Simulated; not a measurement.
Runs of the program on HfB. The structure is cubic, space group Fm-3m (No. 225). The conventional cell has a = 4.620 Å, b = 4.620 Å, c = 4.620 Å, α = 90.00°, β = 90.00°, γ = 90.00°. Hf (site symmetry m-3m) has 6 B at 2.31 Å as nearest neighbours. B (site symmetry m-3m) is surrounded by 6 Hf at 2.31 Å.

```csv
level,gap on the mesh (eV),pressure (GPa),relaxed volume (Å³/atom)
PBEsol,none,0.0,13.72
BLYP,none,0.0,14.59
PBE,none,0.0,(a)
BLYP+D4,none,0.0,14.00
LDA,none,0.0,13.38
BLYP+D3(BJ),none,0.0,(b)
```

Alike in all rows: task relaxation of cell and atoms; potentials or basis built-in PAW; no spin polarisation; cell relaxed; k mesh 10 × 10 × 10; cutoff (eV) 420; smearing fermi-dirac 0.05 eV.

**Question.** Estimate the missing entries.

**Answer.** (a) 14.13; (b) 13.75.

Caveats: the plane-wave basis is chosen anew once the cell has moved, so the energies of steps on either side of that aren't comparable; the PAW data sets come from PBE, with cores solved anew for the run's functional, which leaves a small shift of forces and pressure (some runs); pairwise dispersion overbinds metals, which lowers pressure and volume (some runs); the volume moved by over 15 % (some runs).

A k mesh can miss the band edges, and the runs leave out spin-orbit coupling on Hf.

A gap of «none» marks a metal or a gap under the smearing width.

Wall times with 2 atoms in the input: LDA cell relaxation, 5.2 s; PBE cell relaxation, 6.9 s; PBEsol cell relaxation, 7.2 s; BLYP+D3(BJ) cell relaxation, 7.4 s; BLYP cell relaxation, 8.1 s; BLYP+D4 cell relaxation, 8.1 s. They ran on 2 threads of Arm Neoverse V1. This isn't a like-for-like benchmark. The hosts were shared with other jobs. The program was a development build.
